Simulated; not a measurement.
# The selenium atom (triplet): density functionals in def2-QZVPP

What do functionals of several rungs give for the selenium atom (triplet)?

Method: def2-QZVPP, all electrons in the functionals, frozen cores in the correlation of double hybrids and RPA; program: unnamed code, Gaussian basis.

The runs, in order: SPW92, PBE, BLYP, revPBE, r2SCAN, B97M-V, PBE0, B3LYP, r2SCANh, r2SCAN0, BHLYP, CAM-B3LYP, wB97X-V, wB97M-V, HSE06, B2PLYP, PBE-QIDH.

## 1. The atom

A free atom, in its lowest state of this spin that the program finds. No spin-orbit coupling is included. The filled d shell of Se may be among the frozen orbitals whatever the setting's name suggests; the logs give the count.

1 atom, charge 0, spin multiplicity 3.

No dispersion term is added; B97M-V, wB97X-V, wB97M-V hold VV10 nonlocal correlation. B3LYP takes the VWN-RPA correlation. HSE06 is the plane-wave form.

## 2. SPW92 (unrestricted)

Contents of in.yaml:

```yaml
crystal:
  periodic: [false, false, false]
  atoms:
    - {symbol: Se, position_ang: [0.000000, 0.000000, 0.000000]}
basis:
  gaussian: {orbitals: "def2-QZVPP.json"}
magnetization: {spin_polarized: true, initial_magnetization: 2}
hamiltonian: {xc: {name: SPW92}}
```

Launch:

```sh
$ dft run in.yaml --threads 1 --pin off --events-out ev --progress --plain --max-ram 2611MiB
```

What it wrote:

```text
Functional definition: SPW92
  name "SPW92"
  cite "Dirac, Proc. Camb. Phil. Soc. 26, 376 (1930) doi:10.1017/S0305004100016108"
  cite "Slater, Phys. Rev. 81, 385 (1951) doi:10.1103/PhysRev.81.385"
  cite "Perdew & Wang, Phys. Rev. B 45, 13244 (1992) doi:10.1103/PhysRevB.45.13244"
  exchange = slater_x
  correlation = pw_c
496 factors; their error is unknown
mean field evaluation 1: about -65255.5880 eV, gradient 1.1e1 eV
mean field evaluation 2: about -65255.4867 eV, gradient 1.0e1 eV
mean field evaluation 4: about -65255.7056 eV, gradient 3.8e0 eV
mean field evaluation 8: about -65255.6880 eV, gradient 4.2e0 eV
mean field evaluation 16: about -65255.7706 eV, gradient 1.2e-5 eV
mean field evaluation 32: about -65255.5630 eV, gradient 6.4e0 eV
mean field -65255.77056378 eV, -2398.1053362691 hartree, gradient 3.9e-5 eV, S^2 2.001708; 2 other end points of the search recorded, 0 dependent functions left out
reference -65255.77058435 eV, -2398.1053370248 hartree; 18, 16 occupied and 71, 73 virtual orbitals, 496 factors
Total energy: -65255.77058435 eV, -2398.1053370248 hartree
```

Wall time 1.7 s (1 thread of Intel Xeon, shared host).

From the report: ⟨S²⟩ of the determinant 2.002 (pure triplet: 2.00).

## 3. PBE (unrestricted)

in.yaml, as its differences from that of step 2:

```diff
@@ -7,2 +7,3 @@
 magnetization: {spin_polarized: true, initial_magnetization: 2}
-hamiltonian: {xc: {name: SPW92}}
+hamiltonian: {xc: {name: PBE}}
+output: {orbitals: {seedname: orbitals}}
```

The command is unchanged.

What it wrote:

```text
Functional definition: PBE
  name "PBE"
  cite "Perdew, Burke & Ernzerhof, Phys. Rev. Lett. 77, 3865 (1996) doi:10.1103/PhysRevLett.77.3865"
  parent pbe
  parameter kappa = 0.804
  parameter beta = 0.06672455060314922
  exchange = pbe_x(kappa = kappa, mu = beta*pi^2/3)
  correlation = pbe_c(beta = beta)
496 factors; their error is unknown
mean field evaluation 1: about -65339.2295 eV, gradient 8.1e0 eV
mean field evaluation 2: about -65339.3571 eV, gradient 5.1e0 eV
mean field evaluation 4: about -65339.3887 eV, gradient 3.0e-1 eV
mean field evaluation 8: about -65339.3855 eV, gradient 2.3e-3 eV
mean field evaluation 16: about -65339.3857 eV, gradient 3.2e-4 eV
mean field evaluation 32: about -65339.1312 eV, gradient 8.8e0 eV
mean field -65339.38546624 eV, -2401.1781272581 hartree, gradient 1.3e-5 eV, S^2 2.003125; 3 other end points of the search recorded, 0 dependent functions left out
reference -65339.38548974 eV, -2401.1781281217 hartree; 18, 16 occupied and 71, 73 virtual orbitals, 496 factors
Total energy: -65339.38548974 eV, -2401.1781281217 hartree
```

Run time: 2.6 s. Hardware: 1 thread of Intel Xeon, shared host.

From the report: ⟨S²⟩ of the determinant 2.003 (pure triplet: 2.00).

## 4. BLYP (unrestricted)

in.yaml, as its differences from that of step 3:

```diff
@@ -7,3 +7,2 @@
 magnetization: {spin_polarized: true, initial_magnetization: 2}
-hamiltonian: {xc: {name: PBE}}
-output: {orbitals: {seedname: orbitals}}
+hamiltonian: {xc: {name: BLYP}}
```

Launched as before.

What it wrote:

```text
Functional definition: BLYP
  name "BLYP"
  cite "Becke, Phys. Rev. A 38, 3098 (1988) doi:10.1103/PhysRevA.38.3098"
  cite "Lee, Yang & Parr, Phys. Rev. B 37, 785 (1988) doi:10.1103/PhysRevB.37.785"
  parameter beta = 0.0042
  parameter a = 0.04918
  parameter b = 0.132
  parameter c = 0.2533
  parameter d = 0.349
  exchange = b88_x(beta = beta)
  correlation = lyp_c(a = a, b = b, c = c, d = d)
496 factors; their error is unknown
mean field evaluation 1: about -65350.2380 eV, gradient 8.5e0 eV
mean field evaluation 2: about -65350.1293 eV, gradient 8.8e0 eV
mean field evaluation 4: about -65350.3825 eV, gradient 2.0e0 eV
mean field evaluation 8: about -65350.4006 eV, gradient 3.7e-2 eV
mean field evaluation 16: about -65350.1806 eV, gradient 6.4e0 eV
mean field evaluation 32: about -65350.3999 eV, gradient 2.7e-1 eV
mean field -65350.40059888 eV, -2401.5829259163 hartree, gradient 1.8e-5 eV, S^2 2.002335; 5 other end points of the search recorded, 0 dependent functions left out
reference -65350.40079370 eV, -2401.5829330758 hartree; 18, 16 occupied and 71, 73 virtual orbitals, 496 factors
Total energy: -65350.40079370 eV, -2401.5829330758 hartree
```

Run time: 3.3 s. Hardware: 1 thread of Intel Xeon, shared host.

From the report: ⟨S²⟩ of the determinant 2.002 (pure triplet: 2.00).

## 5. revPBE (unrestricted)

in.yaml, as its differences from that of step 4:

```diff
@@ -7,2 +7,2 @@
 magnetization: {spin_polarized: true, initial_magnetization: 2}
-hamiltonian: {xc: {name: BLYP}}
+hamiltonian: {xc: {name: revPBE}}
```

The command is unchanged.

What it wrote:

```text
Functional definition: revPBE
  name "revPBE"
  cite "Zhang & Yang, Phys. Rev. Lett. 80, 890 (1998) doi:10.1103/PhysRevLett.80.890"
  cite "Perdew, Burke & Ernzerhof, Phys. Rev. Lett. 77, 3865 (1996) doi:10.1103/PhysRevLett.77.3865"
  parameter kappa = 1.245
  parameter beta = 0.06672455060314922
  exchange = pbe_x(kappa = kappa, mu = beta*pi^2/3)
  correlation = pbe_c(beta = beta)
496 factors; their error is unknown
mean field evaluation 1: about -65343.7621 eV, gradient 7.7e0 eV
mean field evaluation 2: about -65343.8892 eV, gradient 4.6e0 eV
mean field evaluation 4: about -65343.9166 eV, gradient 3.0e-1 eV
mean field evaluation 8: about -65343.9134 eV, gradient 2.3e-3 eV
mean field evaluation 16: about -65343.9136 eV, gradient 3.6e-4 eV
mean field evaluation 32: about -65343.7137 eV, gradient 6.4e0 eV
mean field -65343.91336749 eV, -2401.3445245601 hartree, gradient 1.9e-5 eV, S^2 2.003701; 3 other end points of the search recorded, 0 dependent functions left out
reference -65343.91339675 eV, -2401.3445256354 hartree; 18, 16 occupied and 71, 73 virtual orbitals, 496 factors
Total energy: -65343.91339675 eV, -2401.3445256354 hartree
```

Wall time 2.2 s (1 thread of Intel Xeon, shared host).

From the report: ⟨S²⟩ of the determinant 2.004 (pure triplet: 2.00).

## 6. r2SCAN (unrestricted)

in.yaml, as its differences from that of step 5:

```diff
@@ -7,2 +7,2 @@
 magnetization: {spin_polarized: true, initial_magnetization: 2}
-hamiltonian: {xc: {name: revPBE}}
+hamiltonian: {xc: {name: r2SCAN}}
```

Launched as before.

What it wrote, cut to the lines that bear on the results:

```text
Functional definition: r2SCAN
  name "r2SCAN"
  cite "Furness, Kaplan, Ning, Perdew & Sun, J. Phys. Chem. Lett. 11, 8208 (2020) doi:10.1021/acs.jpclett.0c02405"
  cite "Furness, Kaplan, Ning, Perdew & Sun, J. Phys. Chem. Lett. 11, 9248 (2020) doi:10.1021/acs.jpclett.0c03077"
  parent r2scan
[...]
496 factors; their error is unknown
[...]
mean field -65348.84915777 eV, -2401.5259115072 hartree, gradient 8.2e-5 eV, S^2 2.005550; 3 other end points of the search recorded, 0 dependent functions left out
reference -65348.84916692 eV, -2401.5259118433 hartree; 18, 16 occupied and 71, 73 virtual orbitals, 496 factors
Total energy: -65348.84916692 eV, -2401.5259118433 hartree
```

It took 6 s on 1 thread of Intel Xeon, shared host.

From the report: ⟨S²⟩ of the determinant 2.006 (pure triplet: 2.00).

## 7. B97M-V (unrestricted)

in.yaml, as its differences from that of step 6:

```diff
@@ -7,2 +7,2 @@
 magnetization: {spin_polarized: true, initial_magnetization: 2}
-hamiltonian: {xc: {name: r2SCAN}}
+hamiltonian: {xc: {name: B97M-V}}
```

The command is unchanged.

What it wrote, cut to the lines that bear on the results:

```text
Functional definition: B97M-V
  name "B97M-V"
  cite "Mardirossian & Head-Gordon, J. Chem. Phys. 142, 074111 (2015) doi:10.1063/1.4907719"
  cite "Becke, J. Chem. Phys. 107, 8554 (1997) doi:10.1063/1.475007"
  cite "Vydrov & Van Voorhis, J. Chem. Phys. 133, 244103 (2010) doi:10.1063/1.3521275"
  # Of w^i u^j: cxij and so on, Table III.
[...]
  gx(w, u) = cx00 + cx01*u + cx02*u^2 + (cx10 + cx11*u)*w
  gss(w, u) = css00 + css02*u^2 + css10*w + (css32*w^3 + css42*w^4)*u^2
  gos(w, u) = cos00 + cos01*u + cos03*u^3 + cos10*w + cos32*w^3*u^2
[...]
      + integral(e_c_pw_mod_opposite_spin*gos(b97_w_opposite, b97_u_opposite)) + vv10(b, c)
496 factors; their error is unknown
[...]
mean field -65337.19977098 eV, -2401.0978044387 hartree, gradient 3.8e-6 eV, S^2 2.005514; 3 other end points of the search recorded, 0 dependent functions left out
reference -65337.19980526 eV, -2401.0978056985 hartree; 18, 16 occupied and 71, 73 virtual orbitals, 496 factors
Total energy: -65337.19980526 eV, -2401.0978056985 hartree
```

Run time: 5.5 s. Hardware: 1 thread of Intel Xeon, shared host.

From the report: ⟨S²⟩ of the determinant 2.006 (pure triplet: 2.00).

## 8. PBE0 (unrestricted)

in.yaml, as its differences from that of step 7:

```diff
@@ -7,2 +7,3 @@
 magnetization: {spin_polarized: true, initial_magnetization: 2}
-hamiltonian: {xc: {name: B97M-V}}
+hamiltonian: {xc: {name: PBE0}}
+output: {orbitals: {seedname: orbitals}}
```

Same command.

What it wrote:

```text
Functional definition: PBE0
  name "PBE0"
  cite "Adamo & Barone, J. Chem. Phys. 110, 6158 (1999) doi:10.1063/1.478522"
  cite "Perdew, Burke & Ernzerhof, Phys. Rev. Lett. 77, 3865 (1996) doi:10.1103/PhysRevLett.77.3865"
  parent pbe
  parameter a = 0.25
  parameter kappa = 0.804
  parameter beta = 0.06672455060314922
  exchange = (1 - a)*pbe_x(kappa = kappa, mu = beta*pi^2/3) + a*exact_x
  correlation = pbe_c(beta = beta)
558 factors; their error is unknown
mean field evaluation 1: about -65341.1751 eV, gradient 5.6e0 eV
mean field evaluation 2: about -65341.2804 eV, gradient 2.2e0 eV
mean field evaluation 4: about -65341.2879 eV, gradient 2.2e-1 eV
mean field evaluation 8: about -65341.4901 eV, gradient 7.2e-4 eV
mean field -65341.49006242 eV, -2401.2554697414 hartree, gradient 5.5e-6 eV, S^2 2.004203; 0 other end points of the search recorded, 0 dependent functions left out
reference -65341.49008023 eV, -2401.2554703956 hartree; 18, 16 occupied and 71, 73 virtual orbitals, 558 factors
Total energy: -65341.49008023 eV, -2401.2554703956 hartree
```

It took 1.4 s on 1 thread of Intel Xeon, shared host.

From the report: ⟨S²⟩ of the determinant 2.004 (pure triplet: 2.00).

## 9. B3LYP (unrestricted)

in.yaml, as its differences from that of step 8:

```diff
@@ -7,3 +7,2 @@
 magnetization: {spin_polarized: true, initial_magnetization: 2}
-hamiltonian: {xc: {name: PBE0}}
-output: {orbitals: {seedname: orbitals}}
+hamiltonian: {xc: {name: B3LYP}}
```

Launched as before.

What it wrote:

```text
Functional definition: B3LYP
  name "B3LYP"
  cite "Stephens, Devlin, Chabalowski & Frisch, J. Phys. Chem. 98, 11623 (1994) doi:10.1021/j100096a001"
  cite "Becke, Phys. Rev. A 38, 3098 (1988) doi:10.1103/PhysRevA.38.3098"
  cite "Lee, Yang & Parr, Phys. Rev. B 37, 785 (1988) doi:10.1103/PhysRevB.37.785"
  cite "Vosko, Wilk & Nusair, Can. J. Phys. 58, 1200 (1980) doi:10.1139/p80-159"
  parameter a0 = 0.2
  parameter ax = 0.72
  parameter ac = 0.81
  exchange = (1 - a0 - ax)*slater_x + ax*b88_x + a0*exact_x
  correlation = (1 - ac)*vwn_rpa_c + ac*lyp_c
551 factors; their error is unknown
mean field evaluation 1: about -65349.9798 eV, gradient 6.2e0 eV
mean field evaluation 2: about -65350.0799 eV, gradient 2.9e0 eV
mean field evaluation 4: about -65350.0906 eV, gradient 2.2e-1 eV
mean field evaluation 8: about -65350.2516 eV, gradient 4.4e-4 eV
mean field -65350.25158002 eV, -2401.5774495742 hartree, gradient 5.1e-5 eV, S^2 2.002957; 0 other end points of the search recorded, 0 dependent functions left out
reference -65350.25172548 eV, -2401.5774549198 hartree; 18, 16 occupied and 71, 73 virtual orbitals, 551 factors
Total energy: -65350.25172548 eV, -2401.5774549198 hartree
```

It took 1.4 s on 1 thread of Intel Xeon, shared host.

From the report: ⟨S²⟩ of the determinant 2.003 (pure triplet: 2.00).

[end of part 1 of 2]
